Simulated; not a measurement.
# K4YSn: what a guessed cell relaxes into, part 2 of 3

The task: take a trial cell of K4YSn to zero force and stress.

DFT PBE, scalar-relativistic, plane waves, PAW. Earlier steps stand in the parts before.

**3. Coarse relaxation**

Input file input.yaml:

```yaml
crystal:
  lattice:
    - [4.14708349, 0.0, 0.0]
    - [-2.07354174, 3.59147965, 0.0]
    - [0.0, 0.0, 14.28116865]
  atoms:
    - { symbol: K, position: [0.66666667, 0.33333333, 0.88975698] }
    - { symbol: K, position: [0.66666667, 0.33333333, 0.37664101] }
    - { symbol: K, position: [0.33333333, 0.66666667, 0.62335899] }
    - { symbol: K, position: [0.33333333, 0.66666667, 0.11024302] }
    - { symbol: "Y", position: [0.0, 0.0, 0.5] }
    - { symbol: Sn, position: [0.0, 0.0, 0.0] }
basis:
  ecutwfc: 420
kpoints:
  mp_grid: { grid: [6, 6, 2] }
hamiltonian:
  xc: pbe
scf:
  occupations: { method: gaussian, width: 0.1 }
  lower_state_search: "off"
output:
  forces: true
  stress: true
  eigenvalues: true
relax:
  adjacent_minimum: "off"
  f_tol: 0.04
  max_steps: 70
  cell: { stress_tol: 0.4 }
```

Run with:

```bash
$ dft run input.yaml --threads 1 --pin off --max-ram 2560MiB --backend cpu --events-out ev --progress --plain --runs-dir out
```

Log:

```text
Warning: RAYON_NUM_THREADS=1 ignored (pool sized by the plan → 1); use --threads N
Engine: dft, aarch64-unknown-linux-gnu
Pseudopotentials: kind: paw
Pseudopotential: K, paw, valence charge 9, recommended cutoff 420 eV (normal), K.paw
Pseudopotential: Y, paw, valence charge 11, recommended cutoff 420 eV (normal), Y.paw
Pseudopotential: Sn, paw, valence charge 14, recommended cutoff 420 eV (normal), Sn.paw
Functional definition: PBE
  parameter kappa = 0.804
  parameter beta = 0.06672455060314922
  exchange = pbe_x(kappa = kappa, mu = beta*pi^2/3)
  correlation = pbe_c(beta = beta)
Crystal: 6 atoms, lattice volume = 212.706 Å³
Basis set: ecut = 420 eV, 4097 PW (Γ), exchange–correlation on 60×60×192 points (8 copies of the dense FFT grid, shifted against one another)
Bands: 37, of which v1, the nominal top of the filled ones, is band 31 counted from 1 (30 counted from 0)
Symmetry: 12 space group operations
Space group: P-3m1 (ITA 164), of the structure as read, at distance tolerance 6.0e-5 Å
k-points: 14 of 72
Non-local potential: K, projectors of the file, l = 0: 3, l = 1: 2, l = 2: 2
Non-local potential: Y, projectors of the file, l = 0: 3, l = 1: 2, l = 2: 2, l = 3: 1
Non-local potential: Sn, projectors of the file, l = 0: 2, l = 1: 2, l = 2: 2, l = 3: 2
PAW form: soft (Blöchl's): semilocal exchange-correlation on the pseudo side does not see the compensation charge
PAW one-centre angular grid: K, 110 points (default); XC on 64 Gauss nodes
PAW one-centre angular grid: Y, 590 points (default); XC on 64 Gauss nodes
PAW one-centre angular grid: Sn, 590 points (default); XC on 64 Gauss nodes
Initial density: superposition of atomic densities (neutral atoms: chi_scale 0, normalization atom), corrected by the library's trained network
Initial wavefunctions: pseudopotential atomic-orbital guess
Functional: x = pbe(κ = 0.804, μ = 0.2195149727645171), c = pbe(β = 0.06672455060314922)
SCF iter   1: F=—  HF=-16016.634512 eV  |F-HF|=—  |Δ(HF+E_count)|=         —  Δρ=9.02e-3  dr2=4.32e0  ethr=1.77e-3  ⟨swp⟩=7.9  Hψ=2119  notcnv=0
preconditioner: auto → LDOS  [metal: Δε(μ)=0.051 eV  Ē_g=12.015 eV  σ=0.100 eV  W_gap=0.28  n_scr=52 (ndim 8)  ℏωp=15.1 eV  f_vac=0.089  D(μ)=7.95/eV (n_scr^D=64)  β→1.0]
SCF iter   2: F=—  HF=-16016.506783 eV  |F-HF|=—  |Δ(HF+E_count)|=   1.28e-1  Δρ=5.01e-3  dr2=1.92e-1  ethr=1.77e-3  ⟨swp⟩=2.0  Hψ=713  notcnv=0  defer=15
SCF iter   3: F=—  HF=-16016.496500 eV  |F-HF|=—  |Δ(HF+E_count)|=   1.03e-2  Δρ=2.71e-3  dr2=4.13e-2  ethr=3.14e-4  ⟨swp⟩=2.0  Hψ=817  notcnv=0  defer=16
SCF iter   4: F=—  HF=-16016.490221 eV  |F-HF|=—  |Δ(HF+E_count)|=   6.28e-3  Δρ=6.80e-4  dr2=4.07e-3  ethr=6.77e-5  ⟨swp⟩=2.0  Hψ=732  notcnv=0  defer=16
SCF iter   5: F=—  HF=-16016.490225 eV  |F-HF|=—  |Δ(HF+E_count)|=   4.78e-6  Δρ=4.59e-4  dr2=1.17e-3  ethr=6.67e-6  ⟨swp⟩=1.0  Hψ=502  notcnv=0  defer=16
SCF iter   6: F=—  HF=-16016.490144 eV  |F-HF|=—  |Δ(HF+E_count)|=   8.12e-5  Δρ=2.01e-4  dr2=1.89e-4  ethr=1.92e-6  ⟨swp⟩=2.0  Hψ=581  notcnv=0  defer=16
SCF iter   7: F=—  HF=-16016.490153 eV  |F-HF|=—  |Δ(HF+E_count)|=   8.28e-6  Δρ=1.15e-4  dr2=1.16e-4  ethr=3.10e-7  ⟨swp⟩=2.0  Hψ=579  notcnv=0  defer=16
SCF iter   8: F=—  HF=-16016.490167 eV  |F-HF|=—  |Δ(HF+E_count)|=   1.42e-5  Δρ=4.88e-5  dr2=1.20e-5  ethr=1.89e-7  ⟨swp⟩=1.7  Hψ=533  notcnv=0  defer=16
SCF iter   9: F=—  HF=-16016.489944 eV  |F-HF|=—  |Δ(HF+E_count)|=   2.23e-4  Δρ=1.53e-5  dr2=1.93e-6  ethr=1.97e-8  ⟨swp⟩=2.0  Hψ=673  notcnv=0  defer=14
SCF iter  10: F=—  HF=-16016.489944 eV  |F-HF|=—  |Δ(HF+E_count)|=   6.56e-8  Δρ=4.94e-6  dr2=1.18e-7  ethr=3.16e-9  ⟨swp⟩=2.4  Hψ=738  notcnv=0  defer=14
SCF iter  11: F=-16016.489944 eV  HF=-16016.489944 eV  |F-HF|=6.19e-9  |Δ(HF+E_count)|=   4.80e-9  Δρ=2.50e-6  dr2=1.61e-8  ethr=1.64e-10  ⟨swp⟩=10.0  Hψ=2039  notcnv=0
SCF 1 converged in 11 iterations: F = -16016.489944 eV  dr2 = 1.61e-8
relax step   1: F+E_penalty+E_count = -16016.48994353 eV  Δ(F+E_penalty+E_count) = +0.000e0 eV  max|allowed force component| = 3.119e0 eV/Å  Δτ_max = 0.0000 Å  P = +11.813 GPa  Ω = 212.706 Å³  (11 SCF iters, dr2 threshold 1.00e-7 eV, accepted)
Crystal: 6 atoms, lattice volume = 228.628 Å³
Basis set: ecut = 420 eV, 4495 PW (Γ), exchange–correlation on 60×60×192 points (8 copies of the dense FFT grid, shifted against one another)
Initial density: handed on by an earlier stage of this run
Initial wavefunctions: those handed on with the density
SCF iter   1: F=—  HF=-16019.265444 eV  |F-HF|=—  |Δ(HF+E_count)|=         —  Δρ=1.26e-2  dr2=7.81e0  ethr=3.10e-3  ⟨swp⟩=7.4  Hψ=1983  notcnv=0
preconditioner: auto → LDOS  [metal: Δε(μ)=0.052 eV  Ē_g=3.126 eV  σ=0.100 eV  W_gap=0.28  n_scr=52 (ndim 8)  ℏωp=8.1 eV  f_vac=0.026  D(μ)=5.32/eV (n_scr^D=38)  β→1.0]
SCF iter   2: F=—  HF=-16018.940149 eV  |F-HF|=—  |Δ(HF+E_count)|=   3.25e-1  Δρ=8.18e-3  dr2=1.09e0  ethr=3.10e-3  ⟨swp⟩=2.0  Hψ=935  notcnv=0  defer=11
SCF iter   3: F=—  HF=-16018.894109 eV  |F-HF|=—  |Δ(HF+E_count)|=   4.60e-2  Δρ=3.36e-3  dr2=1.54e-1  ethr=1.79e-3  ⟨swp⟩=2.6  Hψ=700  notcnv=0  defer=16
SCF iter   4: F=—  HF=-16018.884423 eV  |F-HF|=—  |Δ(HF+E_count)|=   9.69e-3  Δρ=1.24e-3  dr2=8.42e-3  ethr=2.52e-4  ⟨swp⟩=1.6  Hψ=562  notcnv=0  defer=16
SCF iter   5: F=—  HF=-16018.884011 eV  |F-HF|=—  |Δ(HF+E_count)|=   4.12e-4  Δρ=4.40e-4  dr2=8.08e-4  ethr=1.38e-5  ⟨swp⟩=2.0  Hψ=777  notcnv=0  defer=16
SCF iter   6: F=—  HF=-16018.883993 eV  |F-HF|=—  |Δ(HF+E_count)|=   1.74e-5  Δρ=1.33e-4  dr2=7.66e-5  ethr=1.32e-6  ⟨swp⟩=2.0  Hψ=685  notcnv=0  defer=16
SCF iter   7: F=—  HF=-16018.883753 eV  |F-HF|=—  |Δ(HF+E_count)|=   2.40e-4  Δρ=4.34e-5  dr2=3.58e-5  ethr=1.26e-7  ⟨swp⟩=2.0  Hψ=678  notcnv=0  defer=16
SCF iter   8: F=—  HF=-16018.883753 eV  |F-HF|=—  |Δ(HF+E_count)|=   1.68e-7  Δρ=1.60e-5  dr2=2.87e-6  ethr=5.87e-8  ⟨swp⟩=1.0  Hψ=502  notcnv=0  defer=16
SCF iter   9: F=-16018.883753 eV  HF=-16018.883753 eV  |F-HF|=9.97e-8  |Δ(HF+E_count)|=   3.78e-8  Δρ=4.04e-6  dr2=1.82e-7  ethr=9.84e-10  ⟨swp⟩=10.7  Hψ=2089  notcnv=0
SCF 2 converged in 9 iterations: F = -16018.883753 eV  dr2 = 1.82e-7
relax step   2: F+E_penalty+E_count = -16018.88375333 eV  Δ(F+E_penalty+E_count) = -2.394e0 eV  max|allowed force component| = 1.773e0 eV/Å  Δτ_max = 0.1950 Å  P = +6.983 GPa  Ω = 228.628 Å³  energy of the carried Pulay correction = -5.087e-4 eV  (9 SCF iters, dr2 threshold 6.00e-7 eV, accepted)
Crystal: 6 atoms, lattice volume = 245.634 Å³
Basis set: ecut = 420 eV, 4797 PW (Γ), exchange–correlation on 60×60×192 points (8 copies of the dense FFT grid, shifted against one another)
SCF iter   1: F=—  HF=-16021.061462 eV  |F-HF|=—  |Δ(HF+E_count)|=         —  Δρ=1.44e-2  dr2=1.32e1  ethr=3.10e-3  ⟨swp⟩=7.3  Hψ=1986  notcnv=0
preconditioner: auto → Kerker (q_TF=auto, 2.163 Å⁻¹)  [metal: Δε(μ)=0.049 eV  Ē_g=3.127 eV  σ=0.100 eV  W_gap=0.27  n_scr=52 (ndim 8)  ℏωp=7.9 eV  f_vac=0.006  D(μ)=5.61/eV (n_scr^D=38)]
SCF iter   2: F=—  HF=-16020.624152 eV  |F-HF|=—  |Δ(HF+E_count)|=   4.37e-1  Δρ=5.30e-3  dr2=8.39e-1  ethr=3.10e-3  ⟨swp⟩=2.1  Hψ=682  notcnv=0  defer=4
SCF iter   3: F=—  HF=-16020.548448 eV  |F-HF|=—  |Δ(HF+E_count)|=   7.57e-2  Δρ=2.67e-3  dr2=1.85e-1  ethr=1.38e-3  ⟨swp⟩=1.6  Hψ=531  notcnv=0  defer=10
SCF iter   4: F=—  HF=-16020.521307 eV  |F-HF|=—  |Δ(HF+E_count)|=   2.71e-2  Δρ=7.24e-4  dr2=1.23e-2  ethr=3.03e-4  ⟨swp⟩=2.0  Hψ=562  notcnv=0  defer=11
SCF iter   5: F=—  HF=-16020.520774 eV  |F-HF|=—  |Δ(HF+E_count)|=   5.34e-4  Δρ=3.30e-4  dr2=1.52e-3  ethr=2.01e-5  ⟨swp⟩=1.8  Hψ=548  notcnv=0  defer=11
SCF iter   6: F=—  HF=-16020.520710 eV  |F-HF|=—  |Δ(HF+E_count)|=   6.38e-5  Δρ=1.31e-4  dr2=1.17e-4  ethr=2.49e-6  ⟨swp⟩=2.2  Hψ=618  notcnv=0  defer=11
SCF iter   7: F=—  HF=-16020.520635 eV  |F-HF|=—  |Δ(HF+E_count)|=   7.46e-5  Δρ=6.39e-5  dr2=7.62e-5  ethr=1.91e-7  ⟨swp⟩=2.0  Hψ=838  notcnv=0  defer=14
SCF iter   8: F=—  HF=-16020.520636 eV  |F-HF|=—  |Δ(HF+E_count)|=   4.82e-7  Δρ=2.32e-5  dr2=8.93e-6  ethr=1.25e-7  ⟨swp⟩=1.1  Hψ=508  notcnv=0  defer=14
SCF iter   9: F=—  HF=-16020.520636 eV  |F-HF|=—  |Δ(HF+E_count)|=   3.96e-7  Δρ=8.17e-6  dr2=2.72e-6  ethr=1.46e-8  ⟨swp⟩=2.0  Hψ=570  notcnv=0  defer=14
SCF iter  10: F=—  HF=-16020.520636 eV  |F-HF|=—  |Δ(HF+E_count)|=   5.22e-8  Δρ=5.71e-6  dr2=1.01e-6  ethr=4.47e-9  ⟨swp⟩=1.0  Hψ=504  notcnv=0  defer=14
SCF iter  11: F=-16020.520636 eV  HF=-16020.520636 eV  |F-HF|=9.00e-8  |Δ(HF+E_count)|=   3.54e-9  Δρ=1.50e-6  dr2=1.00e-7  ethr=9.84e-10  ⟨swp⟩=9.9  Hψ=2044  notcnv=0
SCF 3 converged in 11 iterations: F = -16020.520636 eV  dr2 = 1.00e-7
relax step   3: F+E_penalty+E_count = -16020.52063600 eV  Δ(F+E_penalty+E_count) = -1.637e0 eV  max|allowed force component| = 9.767e-1 eV/Å  Δτ_max = 0.1949 Å  P = +3.756 GPa  Ω = 245.634 Å³  energy of the carried Pulay correction = -1.013e-3 eV  (11 SCF iters, dr2 threshold 6.00e-7 eV, accepted)
[... from here on, the SCF cycles and remarks between the steps are left out ...]
relax step   4: F+E_penalty+E_count = -16021.32669565 eV  Δ(F+E_penalty+E_count) = -8.061e-1 eV  max|allowed force component| = 5.374e-1 eV/Å  Δτ_max = 0.1775 Å  P = +1.983 GPa  Ω = 259.918 Å³  energy of the carried Pulay correction = -1.409e-3 eV  (10 SCF iters, dr2 threshold 6.00e-7 eV, accepted)
relax step   5: F+E_penalty+E_count = -16021.71391985 eV  Δ(F+E_penalty+E_count) = -3.872e-1 eV  max|allowed force component| = 1.871e-1 eV/Å  Δτ_max = 0.1420 Å  P = +0.926 GPa  Ω = 271.033 Å³  energy of the carried Pulay correction = -1.701e-3 eV  (10 SCF iters, dr2 threshold 6.00e-7 eV, accepted)
relax step   6: F+E_penalty+E_count = -16021.91780742 eV  Δ(F+E_penalty+E_count) = -2.039e-1 eV  max|allowed force component| = 9.177e-2 eV/Å  Δτ_max = 0.0562 Å  P = +0.549 GPa  Ω = 272.569 Å³  energy of the carried Pulay correction = -1.741e-3 eV  (9 SCF iters, dr2 threshold 6.00e-7 eV, accepted)
relax step   7: F+E_penalty+E_count = -16022.04969076 eV  Δ(F+E_penalty+E_count) = -1.319e-1 eV  max|allowed force component| = 5.053e-2 eV/Å  Δτ_max = 0.0457 Å  P = +0.189 GPa  Ω = 275.135 Å³  energy of the carried Pulay correction = -1.806e-3 eV  (9 SCF iters, dr2 threshold 6.00e-7 eV, accepted)
relax step   8: F+E_penalty+E_count = -16022.12111380 eV  Δ(F+E_penalty+E_count) = -7.142e-2 eV  max|allowed force component| = 2.711e-2 eV/Å  Δτ_max = 0.0299 Å  P = -0.160 GPa  Ω = 274.408 Å³  energy of the carried Pulay correction = -1.787e-3 eV  (7 SCF iters, dr2 threshold 6.00e-7 eV, accepted)
relax step   9: F+E_penalty+E_count = -16022.12861208 eV  Δ(F+E_penalty+E_count) = -7.498e-3 eV  max|allowed force component| = 3.688e-2 eV/Å  Δτ_max = 0.0070 Å  P = -0.191 GPa  Ω = 269.242 Å³  energy of the carried Pulay correction = -1.655e-3 eV  (12 SCF iters, accepted)
relax step  10: F+E_penalty+E_count = -16022.12919445 eV  Δ(F+E_penalty+E_count) = -5.824e-4 eV  max|allowed force component| = 2.132e-2 eV/Å  Δτ_max = 0.0213 Å  P = +0.235 GPa  Ω = 264.387 Å³  energy of the carried Pulay correction = -1.528e-3 eV  (9 SCF iters, dr2 threshold 4.91e-7 eV, accepted)
relax step  11: F+E_penalty+E_count = -16022.13165149 eV  Δ(F+E_penalty+E_count) = -2.457e-3 eV  max|allowed force component| = 1.448e-3 eV/Å  Δτ_max = 0.0056 Å  P = -0.002 GPa  Ω = 267.686 Å³  energy of the carried Pulay correction = -1.615e-3 eV  (8 SCF iters, dr2 threshold 4.02e-7 eV, accepted)
relax step  12: F+E_penalty+E_count = -16022.30282087 eV  Δ(F+E_penalty+E_count) = -1.712e-1 eV  max|allowed force component| = 2.541e-3 eV/Å  Δτ_max = 0.0000 Å  P = +0.790 GPa  Ω = 267.686 Å³  stress off target by 2.14e0 GPa  SCF on the basis re-selected at this cell (its energy is not comparable with the rows above)  (8 SCF iters)
relax step  13: F+E_penalty+E_count = -16022.40572016 eV  Δ(F+E_penalty+E_count) = -1.029e-1 eV  max|allowed force component| = 2.941e-2 eV/Å  Δτ_max = 0.0399 Å  P = +0.529 GPa  Ω = 272.657 Å³  energy of the carried Pulay correction = -1.183e-4 eV  (7 SCF iters, dr2 threshold 6.00e-7 eV, accepted)
relax step  14: F+E_penalty+E_count = -16022.46728551 eV  Δ(F+E_penalty+E_count) = -6.157e-2 eV  max|allowed force component| = 6.844e-3 eV/Å  Δτ_max = 0.0170 Å  P = +0.208 GPa  Ω = 278.598 Å³  energy of the carried Pulay correction = -2.627e-4 eV  (8 SCF iters, dr2 threshold 6.00e-7 eV, accepted)
relax step  15: F+E_penalty+E_count = -16022.49537222 eV  Δ(F+E_penalty+E_count) = -2.809e-2 eV  max|allowed force component| = 5.232e-3 eV/Å  Δτ_max = 0.0299 Å  P = +0.069 GPa  Ω = 281.592 Å³  energy of the carried Pulay correction = -3.376e-4 eV  (8 SCF iters, dr2 threshold 6.00e-7 eV, accepted)
relax step  16: F+E_penalty+E_count = -16022.49729417 eV  Δ(F+E_penalty+E_count) = -1.922e-3 eV  max|allowed force component| = 6.083e-3 eV/Å  Δτ_max = 0.0043 Å  P = +0.003 GPa  Ω = 282.557 Å³  energy of the carried Pulay correction = -3.620e-4 eV  (9 SCF iters, accepted)
Basis set: ecut = 420 eV, 5591 PW (Γ), exchange–correlation on 54×54×288 points (8 copies of the dense FFT grid, shifted against one another)
iter 1 solved again at ethr=2.75e-6 eV; its pass at ethr=3.10e-3 eV (dr2=1.68e-3 eV) is discarded
SCF iter   1: F=—  HF=-16022.498146 eV  |F-HF|=—  |Δ(HF+E_count)|=         —  Δρ=4.26e-5  dr2=8.51e-7  ethr=2.75e-6  ⟨swp⟩=3.1  Hψ=3496  notcnv=0
eigensolver tolerance schedule: the retry pair's looser diagonalisation over-reported the residual by 1973.48 of it (diagonalisation noise at an unbounded share of the residual, at the tolerance the schedule requests for it); recorded, not acted on — ethr = c·dr2/N_el stays at c = 1.0e-1
preconditioner: auto → Kerker (q_TF=auto, 2.113 Å⁻¹)  [metal: Δε(μ)=0.057 eV  Ē_g=3.038 eV  σ=0.100 eV  W_gap=0.29  n_scr=56 (ndim 8)  ℏωp=7.3 eV  f_vac=0.000  D(μ)=7.59/eV (n_scr^D=68)]
SCF iter   2: F=—  HF=-16022.498313 eV  |F-HF|=—  |Δ(HF+E_count)|=   1.66e-4  Δρ=2.24e-5  dr2=1.95e-7  ethr=1.39e-9  ⟨swp⟩=2.9  Hψ=963  notcnv=0
SCF iter   3: F=—  HF=-16022.498315 eV  |F-HF|=—  |Δ(HF+E_count)|=   2.52e-6  Δρ=1.88e-6  dr2=9.19e-8  ethr=3.20e-10  ⟨swp⟩=2.2  Hψ=886  notcnv=0
SCF iter   4: F=—  HF=-16022.498315 eV  |F-HF|=—  |Δ(HF+E_count)|=   8.98e-9  Δρ=5.32e-7  dr2=5.97e-9  ethr=1.51e-10  ⟨swp⟩=1.0  Hψ=518  notcnv=0
SCF iter   5: F=-16022.498315 eV  HF=-16022.498315 eV  |F-HF|=1.35e-10  |Δ(HF+E_count)|=  4.67e-10  Δρ=1.15e-7  dr2=2.13e-10  ethr=6.30e-12  ⟨swp⟩=7.1  Hψ=1930  notcnv=0
SCF 17 converged in 5 iterations: F = -16022.498315 eV  dr2 = 2.13e-10
relax step  17: F+E_penalty+E_count = -16022.49831529 eV  Δ(F+E_penalty+E_count) = -1.021e-3 eV  max|allowed force component| = 6.262e-3 eV/Å  Δτ_max = 0.0000 Å  P = +0.009 GPa  Ω = 282.557 Å³  stress off target by 1.90e-2 GPa  SCF on the basis re-selected at this cell (its energy is not comparable with the rows above)  (5 SCF iters)
basis re-selected at this cell: Δ(F+E_penalty+E_count) = -1.021e-3 eV, ΔP = +0.007 GPa vs the last step (what re-selecting the basis moved, of the pressure what is left beyond the Pulay correction that the steps carried, after the strain that the cell walked since its last selection, with what the two solves' SCF thresholds leave and, on support functions, any second-order correction that the steps lacked; it is no measure of the basis error at this ecutwfc). The dense FFT grid was sized anew with the basis: this SCF ran on 27×27×144 points, the steps before it on 27×27×128, so part of this shift can come from that change (see relax.cell in the input reference). This SCF's stress stands 1.90e-2 GPa from its target on what of the cell is left free (relax.cell.stress_tol is 4.00e-1 GPa) and its largest allowed force component is 6.26e-3 eV/Å (relax.f_tol is 4.00e-2 eV/Å): within both
SCF converged after 5 iterations
Free energy (F): -16022.498315 eV
Harris-Foulkes:  -16022.498315 eV  (|F-HF|=1.35e-10)
Internal energy: -16022.460376 eV  (E = F + TS)
E sigma→0 (E₀):  -16022.479346 eV
Entropy (-TS):   -0.037939 eV (-6.323 meV/atom)
Fermi energy:    4.294507 eV
--- Per-component energies (eV) ---
  E_band       = -817.849008
  E_kinetic    = 1498.535132
  E_local      = -5658.330538  (includes V_loc(G=0)·N_el)
  E_nonlocal   = 69.702114
  E_hartree    = 2370.511779
  E_xc         = -1090.234390
  E_vxc        = -946.160218  (∫ρ·V_xc dr)
  E_paw        = -10088.082694  (= ΣΔE_a)
  E_vpaw       = -522.618538  (= ΣTr[D̂ρ^β])
  E_aug_tail   = -0.000010  (compensation charges beyond the density's cutoff)
  E_ewald      = -3124.561769
  E_smearing   = -0.037939  (= −TS)
  E_closure    = 0.000000  (closes the sum)
  Σ components = -16022.498315   (vs F -16022.498315, Δ=0.00e0)
--- Forces (eV/Å), atoms counted from 1 ---
  atom   1  K     -0.00000000    -0.00000000     0.00626242
  atom   2  K      0.00000000     0.00000000     0.00389737
  atom   3  K     -0.00000000     0.00000000    -0.00389737
  atom   4  K      0.00000000     0.00000000    -0.00626242
  atom   5  Y      0.00000000     0.00000000     0.00000000
  atom   6  Sn     0.00000000     0.00000000     0.00000000
  max |Σ_I F_I| component: 4.63e-18 eV/Å
--- Stress (GPa, compression-positive) ---
        0.018986      -0.000000      -0.000000
       -0.000000       0.018986      -0.000000
       -0.000000      -0.000000      -0.010118
  P = ⅓ Tr σ = 0.0093 GPa (0.093 kbar)
--- Band table (eV; the first three rows and the last of 14) ---
  k-point 0: bands = ["-39.4695", "-27.4974", "-27.4974", "-27.2484", "-27.2483", "-19.4437", "-19.2893", "-19.2893", "-16.9609", "-16.9609", "-16.8061", "-16.8061", "-16.7733", "-10.9519", "-10.9502", "-10.8824", "-10.8824", "-10.8824", "-10.8824", "-10.7317", "-10.7216", "-10.6335", "-10.6335", "-10.6331", "-10.6331", "-3.3603", "0.8496", "1.9574", "2.6300", "2.6403", "3.8611", "4.1204", "5.2370", "5.6915", "5.6915", "5.8816", "6.7530"]
  k-point 1: bands = ["-39.4695", "-27.4974", "-27.4974", "-27.2484", "-27.2483", "-19.4437", "-19.2893", "-19.2893", "-16.9609", "-16.9609", "-16.8061", "-16.8061", "-16.7733", "-10.9518", "-10.9503", "-10.8824", "-10.8824", "-10.8824", "-10.8824", "-10.7317", "-10.7216", "-10.6335", "-10.6335", "-10.6331", "-10.6331", "-3.3603", "0.8485", "2.0148", "2.3343", "3.0068", "3.5628", "4.3159", "5.2601", "5.6915", "5.6915", "5.7929", "6.8254"]
  k-point 2: bands = ["-39.4663", "-27.4901", "-27.4901", "-27.2411", "-27.2410", "-19.4381", "-19.3318", "-19.2995", "-16.9615", "-16.9529", "-16.8097", "-16.8070", "-16.7686", "-10.9606", "-10.9605", "-10.9387", "-10.9376", "-10.8997", "-10.8997", "-10.7185", "-10.7127", "-10.7105", "-10.7070", "-10.6508", "-10.6504", "-3.0570", "1.3085", "2.3667", "2.9774", "3.0486", "4.2310", "4.2400", "5.2442", "5.5110", "5.8545", "6.0794", "6.0898"]
  k-point 13: bands = ["-39.4551", "-27.4644", "-27.4644", "-27.2152", "-27.2152", "-19.4186", "-19.4069", "-19.4069", "-16.9440", "-16.9440", "-16.8163", "-16.8163", "-16.7528", "-11.0933", "-11.0929", "-11.0918", "-11.0918", "-10.8935", "-10.8935", "-10.8476", "-10.8467", "-10.8422", "-10.8422", "-10.6615", "-10.6615", "-1.2958", "3.1927", "3.1927", "4.2966", "4.2966", "4.5242", "4.7762", "4.7762", "4.8487", "6.0356", "6.2258", "6.4343"]
--- Relaxed structure (15 steps of the walk, 15 accepted, 2 SCFs on fresh bases) ---
  F+E_penalty+E_count = -16022.49831529 eV   max|allowed force component| = 6.262e-3 eV/Å   (the final SCF, on the basis selected at the relaxed cell)
  cell:  # Å, volume = 282.5574 Å³
    - [3.908218400760041, -2.7204792239171853e-9, 1.0086319048855839e-16]
    - [-1.9541091980240162, 3.3846164199562265, -6.162975822039155e-33]
    - [3.4733909717265024e-16, 2.0053632093033793e-16, 21.360845036769927]
  atoms:
    - { symbol: K, position: [0.6666666666666666, 0.3333333333333333, 0.8657406178369863] }
    - { symbol: K, position: [0.6666666666666667, 0.3333333333333333, 0.33489848560722996] }
    - { symbol: K, position: [0.33333333333333337, 0.6666666666666666, 0.6651015143927704] }
    - { symbol: K, position: [0.33333333333333337, 0.6666666666666666, 0.1342593821630138] }
    - { symbol: Y, position: [0.0, -6.162975822039155e-33, 0.5000000000000001] }
    - { symbol: Sn, position: [4.375167533402795e-34, 1.364364515474955e-34, -6.680811179883686e-19] }
```

It took 2 min on 1 thread of Arm Neoverse V2, shared host; peak memory 0.53 GiB.

Step by step:

| step | E - E(step 1) (eV/cell) | largest force component (eV/Å) | pressure (GPa) | volume (Å³) |
| --- | --- | --- | --- | --- |
| 1 | 0.0000 | 3.1190 | 11.81 | 212.71 |
| 2 | -2.3938 | 1.7734 | 6.98 | 228.63 |
| 3 | -4.0307 | 0.9767 | 3.76 | 245.63 |
| 4 | -4.8368 | 0.5374 | 1.98 | 259.92 |
| 5 | -5.2240 | 0.1871 | 0.93 | 271.03 |
| 6 | -5.4279 | 0.0918 | 0.55 | 272.57 |
| 7 | -5.5597 | 0.0505 | 0.19 | 275.14 |
| 8 | -5.6312 | 0.0271 | -0.16 | 274.41 |
| 9 | -5.6387 | 0.0369 | -0.19 | 269.24 |
| 10 | -5.6392 | 0.0213 | 0.23 | 264.39 |
| 11 | -5.6417 | 0.0014 | 0.00 | 267.69 |
| 12 | -5.8129 | 0.0025 | 0.79 | 267.69 |
| 13 | -5.9158 | 0.0294 | 0.53 | 272.66 |
| 14 | -5.9773 | 0.0068 | 0.21 | 278.60 |
| 15 | -6.0054 | 0.0052 | 0.07 | 281.59 |
| 16 | -6.0073 | 0.0061 | 0.00 | 282.56 |
| 17 | -6.0084 | 0.0063 | 0.01 | 282.56 |

Step 1 is the start. Steps 12, 17 each repeat the geometry before them on a plane-wave basis chosen anew, so the energy can jump there without any move.

|  | before | after | change |
| --- | --- | --- | --- |
| a (Å) | 4.147 | 3.908 | -5.8 % |
| b (Å) | 4.147 | 3.908 | -5.8 % |
| c (Å) | 14.281 | 21.361 | +49.6 % |
| volume (Å³/atom) | 35.45 | 47.09 | +32.8 % |
| shortest distance (Å) | 2.866 | 3.649 | +27.3 % |
| space group (0.01 Å) | P-3m1 | P-3m1 | same |

Forces and stress were held to the start's 12 operations: a distortion of lower symmetry was not tested.

[end of part 2 of 3]
